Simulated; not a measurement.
# TaN: a line through a two-coordinate scan

Aim: follow the energy of TaN (Fm-3m, No. 225; 2 atoms in the cell) along one coordinate, length along [111] over the lengths across it, with the other held at volume per atom = 11.025 Å³.

Program: an electronic-structure code. Level of theory: DFT PBEsol, scalar-relativistic, plane waves, PAW. These are calculated values, not measurements.

16 further runs of the same task are left out: 16 set aside as unsound or not needed.

## Step 1: The starting structure

Symmetry: Fm-3m, No. 225, cubic system. Conventional cell: a = 4.375 Å, b = 4.375 Å, c = 4.375 Å, α = 90.00°, β = 90.00°, γ = 90.00°. Around Ta (site symmetry m-3m) lie 6 N at 2.19 Å. Around N (site symmetry m-3m) lie 6 Ta at 2.19 Å.

Structure file:

```cif
data_structure
_symmetry_space_group_name_H-M 'Fm-3m'
_symmetry_Int_Tables_number 225
_cell_length_a 4.3749
_cell_length_b 4.3749
_cell_length_c 4.3749
_cell_angle_alpha 90.000
_cell_angle_beta 90.000
_cell_angle_gamma 90.000
_cell_volume 83.73
loop_
_atom_site_label
_atom_site_type_symbol
_atom_site_symmetry_multiplicity
_atom_site_Wyckoff_symbol
_atom_site_fract_x
_atom_site_fract_y
_atom_site_fract_z
_atom_site_occupancy
Ta1 Ta 4 b 0.50000 0.00000 0.00000 1
N1 N 4 a 0.00000 0.00000 0.00000 1
```

This cell was relaxed beforehand with the same method: volume 10.47 Å³/atom, gap on the mesh none (metal).

## Step 2: What is varied

The energy is mapped over volume and the cell's shape.

First coordinate, volume per atom: 7 values from 9.629 to 11.304 Å³. Second coordinate, length along [111] over the lengths across it, relative to the cubic cell: 7 values from 0.834 to 1.200.

Nothing else is relaxed (symmetry fixes all fractional coordinates). Energies count from the relaxed crystal. Points are written as (first, second).

## Step 3: Grid point (11.025 Å³, 0.886)

input.yaml reads:

```yaml
crystal:
  lattice:
    - [-0.1765979356, 2.1409602746, 2.1409602746]
    - [2.1409602746, -0.1765979356, 2.1409602746]
    - [2.1409602746, 2.1409602746, -0.1765979356]
  atoms:
    - { symbol: Ta, position: [0.5, 0.5, 0.5] }
    - { symbol: "N", position: [0.0, 0.0, 0.0] }
basis:
  ecutwfc: 520.0
kpoints:
  mp_grid: { grid: [20, 20, 20] }
hamiltonian:
  xc: pbesol
  pseudopotentials: { kind: paw, paw: { folder: soft_1 } }
scf:
  occupations: { method: gaussian, width: 0.15 }
output:
  forces: true
  stress: true
  eigenvalues: true
```

Run with:

```sh
> dft run input.yaml --threads 1 --pin off --max-ram 2048MiB --backend cpu --events-out ev --progress --plain --runs-dir out
```

The program printed, shortened:

```text
Warning: <dir> the record states the generating functional pbe (its physics header spells it `PBE`), which answers neither for hamiltonian.xc's functional nor for the pbesol family's — results may be inconsistent (PPs are generated against a specific XC)
[...]
Warning: RAYON_NUM_THREADS=1 ignored (pool sized by the plan → 1); use --threads N
[...]
Pseudopotentials: kind: paw
Pseudopotential: Ta, paw, valence charge 13, recommended cutoff 420 eV (normal), <dir>
Pseudopotential: N, paw, valence charge 5, recommended cutoff 420 eV (normal), <dir>
Functional definition: PBEsol
[...]
Crystal: 2 atoms, lattice volume = 22.050 Å³
Basis set: ecut = 520 eV, 591 PW (Γ), exchange–correlation on 48×48×48 points (8 copies of the dense FFT grid, shifted against one another)
Bands: 13, of which v1, the nominal top of the filled ones, is band 9 counted from 1 (8 counted from 0)
Symmetry: 12 space group operations
Space group: R-3m (ITA 166), of the structure as read, at distance tolerance 2.8e-5 Å
k-points: 781 of 8000
[...]
SCF iter   1: F=—  HF=-10187.897248 eV  |F-HF|=—  |Δ(HF+E_count)|=         —  Δρ=4.41e-2  dr2=3.82e-1  ethr=3.10e-3  ⟨swp⟩=5.0  Hψ=49552  notcnv=0
[...]
SCF iter   6: F=-10187.831986 eV  HF=-10187.831986 eV  |F-HF|=6.88e-9  |Δ(HF+E_count)|=   3.17e-7  Δρ=1.88e-5  dr2=2.83e-8  ethr=5.56e-10  ⟨swp⟩=6.1  Hψ=49706  notcnv=0
[...]
SCF converged after 6 iterations
Free energy (F): -10187.831986 eV
[...]
E sigma→0 (E₀):  -10187.827530 eV
Entropy (-TS):   -0.008913 eV (-4.456 meV/atom)
Fermi energy:    20.448256 eV
[...]
--- Forces (eV/Å), atoms counted from 1 ---
  atom   1  Ta    -0.00000000     0.00000000    -0.00000000
  atom   2  N      0.00000000     0.00000000     0.00000000
[...]
--- Stress (GPa, compression-positive) ---
      -15.960838       6.415567       6.415567
        6.415567     -15.960838       6.415567
        6.415567       6.415567     -15.960838
  P = ⅓ Tr σ = -15.9608 GPa (-159.608 kbar)
--- Band table (eV; the first three rows and the last of 781) ---
  k-point 0: bands = ["-48.9176", "-15.2038", "-15.2038", "-15.0070", "2.1204", "16.7619", "16.7619", "17.3595", "17.8425", "17.8425", "19.4481", "20.8124", "20.8124"]
[...]
```

Wall time 5.8 s (1 thread of AMD EPYC 9R45 (Zen 5), shared host); peak memory 0.61 GiB.

On the map this point reads 80 meV/atom.

## Step 4: The run at (11.025 Å³, 0.941)

input.yaml, as its differences from that of step 3:

```diff
@@ -2,5 +2,5 @@
   lattice:
-    - [-0.1765979356, 2.1409602746, 2.1409602746]
-    - [2.1409602746, -0.1765979356, 2.1409602746]
-    - [2.1409602746, 2.1409602746, -0.1765979356]
+    - [-0.0891808575, 2.1819785019, 2.1819785019]
+    - [2.1819785019, -0.0891808575, 2.1819785019]
+    - [2.1819785019, 2.1819785019, -0.0891808575]
   atoms:
@@ -21 +21,5 @@
   eigenvalues: true
+  write_density: true
+  write_potential: true
+  elf: true
+  volumetric_format: npy
```

Run with:

```sh
> dft run input.yaml --threads 1 --pin off --max-ram 2048MiB --backend cpu --events-out ev --progress --plain --runs-dir out
```

The program printed:

```text
[... 34 lines left out ...]
SCF 1 converged in 6 iterations: F = -10187.906784 eV  dr2 = 7.19e-9
SCF converged after 6 iterations
Free energy (F): -10187.906784 eV
Harris-Foulkes:  -10187.906784 eV  (|F-HF|=3.47e-9)
Internal energy: -10187.896123 eV  (E = F + TS)
E sigma→0 (E₀):  -10187.901454 eV
Entropy (-TS):   -0.010661 eV (-5.331 meV/atom)
Fermi energy:    20.537659 eV
--- Per-component energies (eV) ---
  E_band       = -62.196212
  E_kinetic    = 521.583604
  E_local      = -595.214239  (includes V_loc(G=0)·N_el)
  E_nonlocal   = 26.236573
  E_hartree    = 209.540094
  E_xc         = -378.036796
  E_vxc        = -308.978650  (∫ρ·V_xc dr)
  E_paw        = -8304.326293  (= ΣΔE_a)
  E_vpaw       = -124.903505  (= ΣTr[D̂ρ^β])
  E_aug_tail   = 0.000017  (compensation charges beyond the density's cutoff)
  E_ewald      = -1667.920895
  E_core_change = 0.241812  (= ΣΔE_core)
  E_smearing   = -0.010661  (= −TS)
  E_closure    = -0.000000  (closes the sum)
  Σ components = -10187.906784   (vs F -10187.906784, Δ=0.00e0)
--- Forces (eV/Å), atoms counted from 1 ---
  atom   1  Ta     0.00000000     0.00000000    -0.00000000
  atom   2  N      0.00000000     0.00000000     0.00000000
  max |Σ_I F_I| component: 1.05e-29 eV/Å
--- Stress (GPa, compression-positive) ---
      -16.385703       2.814629       2.814629
        2.814629     -16.385703       2.814629
        2.814629       2.814629     -16.385703
  P = ⅓ Tr σ = -16.3857 GPa (-163.857 kbar)
--- Band table (eV; the first three rows and the last of 781) ---
  k-point 0: bands = ["-48.8931", "-15.1638", "-15.1638", "-15.0487", "2.0965", "16.7906", "16.7906", "17.1146", "18.2250", "18.2250", "19.1050", "20.6699", "20.6699", "21.9381", "29.7374", "43.6574", "43.6574"]
  k-point 1: bands = ["-48.8920", "-15.1804", "-15.1649", "-15.0534", "2.1525", "16.4448", "16.5575", "16.8939", "18.3483", "18.4189", "19.2071", "20.9019", "20.9065", "22.1108", "29.9029", "42.4608", "42.9490"]
  k-point 2: bands = ["-48.8888", "-15.2312", "-15.1680", "-15.0643", "2.3169", "15.6916", "16.0441", "16.4233", "18.6137", "18.7426", "19.4414", "21.5124", "21.5129", "22.5882", "30.3757", "40.6655", "41.6247"]
  k-point 780: bands = ["-48.8322", "-15.8885", "-15.2689", "-15.2689", "5.0789", "10.5658", "12.9252", "12.9252", "22.7122", "22.7485", "22.7485", "24.0389", "28.0553", "28.0553", "31.8682", "31.8682", "32.5192"]
```

Run time: 10 s. Hardware: 1 thread of AMD EPYC 9R45 (Zen 5), shared host; peak memory 0.64 GiB.

The maps below are laid out on this run's own conventional cell (a, b, c = 3.212, 3.212, 7.404 Å).

Density in a lattice plane of the grid's cell (edges 3.21 and 7.40 Å, at 0.000 of the third edge), which holds Ta and N.

Ten even steps from ' ' (0.16 e/Å³) to '@' (4.71 e/Å³):
```
**==..          ..==
....              ..
          ..        
          ..        
                    
                    
                    
==--..          ..--
@@%%==          ==%%
**@@**..      ..**@@
@@%%==          ==%%
==--..          ..--
                    
                    
                    
          ..        
          ..        
....              ..
**==..          ..==
****::          ::**
```
Columns run along the first of these edges and rows up along the second, over one cell in 10 and 20 even steps from the bottom left corner. Atoms in the plane (fractional): Ta at (1.00, 0.50), N at (0.00, 0.00).

ELF in the same plane.

Ten even steps from '0' (0.00) to '9' (0.78):
```
7995222599
9962232269
5421343124
2221232122
2222222222
2234565432
3224676422
8732565237
7982232289
0594121495
7982232289
8732565237
3224676422
2234565432
2222222222
2221232122
5421343124
9962232269
7995222599
0597333795
```
Columns run along the first of these edges and rows up along the second, over one cell in 10 and 20 even steps from the bottom left corner. Atoms in the plane (fractional): Ta at (1.00, 0.50), N at (0.00, 0.00).

Both are smooth fields of the valence electrons: close to the nuclei they are not physical.

The highest ELF values outside the cores: 0.80 in the shell around N, 0.6 Å from N.

On the map this point reads 43 meV/atom.

## Step 5: The run at (11.025 Å³, 1.000)

input.yaml reads:

```yaml
crystal:
  lattice:
    - [0.0, 2.2256636492, 2.2256636492]
    - [2.2256636492, 0.0, 2.2256636492]
    - [2.2256636492, 2.2256636492, 0.0]
  atoms:
    - { symbol: Ta, position: [0.5, 0.5, 0.5] }
    - { symbol: "N", position: [0.0, 0.0, 0.0] }
basis:
  ecutwfc: 520.0
kpoints:
  mp_grid: { grid: [20, 20, 20] }
hamiltonian:
  xc: pbesol
  pseudopotentials: { kind: paw, paw: { folder: soft_1 } }
scf:
  occupations: { method: gaussian, width: 0.15 }
output:
  forces: true
  stress: true
  eigenvalues: true
```

Run with:

```sh
> dft run input.yaml --threads 1 --pin off --max-ram 2048MiB --backend cpu --events-out ev --progress --plain --runs-dir out
```

The program printed, shortened:

```text
Warning: <dir> the record states the generating functional pbe (its physics header spells it `PBE`), which answers neither for hamiltonian.xc's functional nor for the pbesol family's — results may be inconsistent (PPs are generated against a specific XC)
[...]
Warning: RAYON_NUM_THREADS=1 ignored (pool sized by the plan → 1); use --threads N
[...]
[... 4 set-up lines as earlier in the session ...]
[...]
Crystal: 2 atoms, lattice volume = 22.050 Å³
Basis set: ecut = 520 eV, 609 PW (Γ), exchange–correlation on 48×48×48 points (8 copies of the dense FFT grid, shifted against one another)
Bands: 13, of which v1, the nominal top of the filled ones, is band 9 counted from 1 (8 counted from 0)
Symmetry: 48 space group operations
Space group: Fm-3m (ITA 225), of the structure as read, at distance tolerance 2.8e-5 Å
k-points: 256 of 8000
[...]
SCF iter   1: F=—  HF=-10187.997024 eV  |F-HF|=—  |Δ(HF+E_count)|=         —  Δρ=4.38e-2  dr2=3.91e-1  ethr=3.10e-3  ⟨swp⟩=5.0  Hψ=35190  notcnv=0
[...]
SCF iter   6: F=-10187.931417 eV  HF=-10187.931417 eV  |F-HF|=2.39e-9  |Δ(HF+E_count)|=   9.38e-8  Δρ=1.19e-5  dr2=6.94e-9  ethr=5.56e-10  ⟨swp⟩=8.4  Hψ=20660  notcnv=0
[...]
SCF converged after 6 iterations
Free energy (F): -10187.931417 eV
[...]
E sigma→0 (E₀):  -10187.927029 eV
Entropy (-TS):   -0.008776 eV (-4.388 meV/atom)
Fermi energy:    20.570812 eV
[...]
--- Forces (eV/Å), atoms counted from 1 ---
  atom   1  Ta     0.00000000    -0.00000000     0.00000000
  atom   2  N     -0.00000000    -0.00000000     0.00000000
[...]
--- Stress (GPa, compression-positive) ---
      -16.631748      -0.000000      -0.000000
       -0.000000     -16.631748       0.000000
        0.000000      -0.000000     -16.631748
  P = ⅓ Tr σ = -16.6317 GPa (-166.317 kbar)
--- Band table (eV; the first three rows and the last of 256) ---
  k-point 0: bands = ["-48.8845", "-15.1211", "-15.1211", "-15.1211", "2.0883", "16.8761", "16.8761", "16.8761", "18.5650", "18.5650", "18.5650", "20.6176", "20.6176", "21.8044", "29.6858", "44.0050", "44.0050"]
[...]
```

It took 2.7 s on 1 thread of AMD EPYC 9R45 (Zen 5), shared host; peak memory 0.44 GiB.

Energy on the map's scale: 31 meV/atom.

## Step 6: Point (11.025 Å³, 1.062)

input.yaml, as its differences from that of step 5:

```diff
@@ -2,5 +2,5 @@
   lattice:
-    - [0.0, 2.2256636492, 2.2256636492]
-    - [2.2256636492, 0.0, 2.2256636492]
-    - [2.2256636492, 2.2256636492, 0.0]
+    - [0.0908807658, 2.2720191458, 2.2720191458]
+    - [2.2720191458, 0.0908807658, 2.2720191458]
+    - [2.2720191458, 2.2720191458, 0.0908807658]
   atoms:
```

Run with:

```sh
> dft run input.yaml --threads 1 --pin off --max-ram 2048MiB --backend cpu --events-out ev --progress --plain --runs-dir out
```

The program printed, shortened:

```text
Warning: <dir> the record states the generating functional pbe (its physics header spells it `PBE`), which answers neither for hamiltonian.xc's functional nor for the pbesol family's — results may be inconsistent (PPs are generated against a specific XC)
[...]
Warning: RAYON_NUM_THREADS=1 ignored (pool sized by the plan → 1); use --threads N
[...]
[... 4 set-up lines as earlier in the session ...]
[...]
Crystal: 2 atoms, lattice volume = 22.050 Å³
Basis set: ecut = 520 eV, 573 PW (Γ), exchange–correlation on 48×48×48 points (8 copies of the dense FFT grid, shifted against one another)
Bands: 13, of which v1, the nominal top of the filled ones, is band 9 counted from 1 (8 counted from 0)
[... 2 set-up lines as earlier in the session ...]
k-points: 781 of 8000
[...]
SCF iter   1: F=—  HF=-10187.978192 eV  |F-HF|=—  |Δ(HF+E_count)|=         —  Δρ=4.42e-2  dr2=3.95e-1  ethr=3.10e-3  ⟨swp⟩=5.0  Hψ=107674  notcnv=0  defer=1
[...]
SCF iter   6: F=-10187.910101 eV  HF=-10187.910101 eV  |F-HF|=5.22e-9  |Δ(HF+E_count)|=   2.62e-7  Δρ=1.39e-5  dr2=8.61e-9  ethr=5.56e-10  ⟨swp⟩=8.4  Hψ=62809  notcnv=0
[...]
SCF converged after 6 iterations
Free energy (F): -10187.910101 eV
[...]
E sigma→0 (E₀):  -10187.904794 eV
Entropy (-TS):   -0.010614 eV (-5.307 meV/atom)
Fermi energy:    20.528387 eV
[...]
--- Forces (eV/Å), atoms counted from 1 ---
  atom   1  Ta     0.00000000     0.00000000    -0.00000000
  atom   2  N      0.00000000    -0.00000000     0.00000000
[...]
--- Stress (GPa, compression-positive) ---
      -16.365343      -2.216130      -2.216130
       -2.216130     -16.365343      -2.216130
       -2.216130      -2.216130     -16.365343
  P = ⅓ Tr σ = -16.3653 GPa (-163.653 kbar)
--- Band table (eV; the first three rows and the last of 781) ---
  k-point 0: bands = ["-48.8934", "-15.2158", "-15.0800", "-15.0800", "2.0963", "16.6530", "17.0232", "17.0232", "17.9050", "18.8313", "18.8313", "20.6765", "20.6765", "21.9085", "29.7279", "43.4189", "44.0499"]
[...]
```

Wall time 8.2 s (1 thread of AMD EPYC 9R45 (Zen 5), shared host); peak memory 0.66 GiB.

On the map this point reads 41 meV/atom.

## Step 7: The run at (11.025 Å³, 1.129)

input.yaml, as its differences from that of step 6:

```diff
@@ -2,5 +2,5 @@
   lattice:
-    - [0.0908807658, 2.2720191458, 2.2720191458]
-    - [2.2720191458, 0.0908807658, 2.2720191458]
-    - [2.2720191458, 2.2720191458, 0.0908807658]
+    - [0.1838202433, 2.3212649331, 2.3212649331]
+    - [2.3212649331, 0.1838202433, 2.3212649331]
+    - [2.3212649331, 2.3212649331, 0.1838202433]
   atoms:
```

Run with:

```sh
> dft run input.yaml --threads 1 --pin off --max-ram 2048MiB --backend cpu --events-out ev --progress --plain --runs-dir out
```

The program printed, shortened:

```text
[...]
SCF converged after 6 iterations
Free energy (F): -10187.857183 eV
[...]
E sigma→0 (E₀):  -10187.852139 eV
Entropy (-TS):   -0.010086 eV (-5.043 meV/atom)
Fermi energy:    20.381094 eV
[...]
--- Forces (eV/Å), atoms counted from 1 ---
  atom   1  Ta    -0.00000000    -0.00000000     0.00000000
  atom   2  N      0.00000000     0.00000000     0.00000000
[...]
--- Stress (GPa, compression-positive) ---
      -15.765046      -4.275924      -4.275924
       -4.275924     -15.765046      -4.275924
       -4.275924      -4.275924     -15.765046
  P = ⅓ Tr σ = -15.7650 GPa (-157.650 kbar)
--- Band table (eV; the first three rows and the last of 781) ---
  k-point 0: bands = ["-48.9212", "-15.3194", "-15.0475", "-15.0475", "2.1204", "16.4456", "17.2050", "17.2354", "17.2354", "18.9982", "18.9982", "20.8585", "20.8585"]
[...]
```

Wall time 6.1 s (1 thread of AMD EPYC 9R45 (Zen 5), shared host); peak memory 0.61 GiB.

On the map this point reads 68 meV/atom.

## Step 8: Grid point (11.025 Å³, 1.200)

input.yaml, as its differences from that of step 7:

```diff
@@ -2,5 +2,5 @@
   lattice:
-    - [0.1838202433, 2.3212649331, 2.3212649331]
-    - [2.3212649331, 0.1838202433, 2.3212649331]
-    - [2.3212649331, 2.3212649331, 0.1838202433]
+    - [0.2787297498, 2.373392198, 2.373392198]
+    - [2.373392198, 0.2787297498, 2.373392198]
+    - [2.373392198, 2.373392198, 0.2787297498]
   atoms:
```

Run with:

```sh
> dft run input.yaml --threads 1 --pin off --max-ram 2048MiB --backend cpu --events-out ev --progress --plain --runs-dir out
```

The program printed, shortened:

```text
[...]
SCF converged after 6 iterations
Free energy (F): -10187.773785 eV
[...]
E sigma→0 (E₀):  -10187.768269 eV
Entropy (-TS):   -0.011033 eV (-5.516 meV/atom)
Fermi energy:    20.073630 eV
[...]
--- Forces (eV/Å), atoms counted from 1 ---
  atom   1  Ta    -0.00000000     0.00000000     0.00000000
  atom   2  N      0.00000000    -0.00000000     0.00000000
[...]
--- Stress (GPa, compression-positive) ---
      -14.964064      -5.956308      -5.956308
       -5.956308     -14.964064      -5.956308
       -5.956308      -5.956308     -14.964064
  P = ⅓ Tr σ = -14.9641 GPa (-149.641 kbar)
--- Band table (eV; the first three rows and the last of 781) ---
  k-point 0: bands = ["-48.9685", "-15.4183", "-15.0302", "-15.0302", "2.1617", "16.2509", "16.5043", "17.5149", "17.5149", "19.0624", "19.0624", "21.1484", "21.1484"]
[...]
```

Wall time 5.7 s (1 thread of AMD EPYC 9R45 (Zen 5), shared host); peak memory 0.58 GiB.

On the map this point reads 109 meV/atom.

## Step 9: Results

```
length along [111] over the lengths across it, relative to the cubic cell  step  energy (meV/atom)  slope (meV/atom per unit)  pressure (GPa)
                                                                    0.834     –                151                      −1721          −15.52
                                                                    0.886     3                 80                       −997          −15.96
                                                                    0.941     4                 43                       −412          −16.39
                                                                    1.000     5                 31                          0          −16.63
                                                                    1.062     6                 41                        287          −16.36
                                                                    1.129     7                 68                        521          −15.77
                                                                    1.200     8                109                        683          −14.96
```

Energies count from the relaxed crystal. Rows without a step come from runs not printed here or follow by symmetry. Slopes come from the forces (and the stress, where the cell changes), not from differences of energies.

What this shows: Along the line the energy is lowest at 1.000, 31 meV/atom from the zero. Energies and slopes round the minimum, fitted together, put the minimum at 1.0000, with a curvature of about 6800 meV/atom per (unit)². The highest point computed, at 0.834, lies 120 meV/atom above the lowest. This is one cut through a surface in two coordinates; the map's lowest point lies off it. Spin-orbit coupling is left out for Ta.
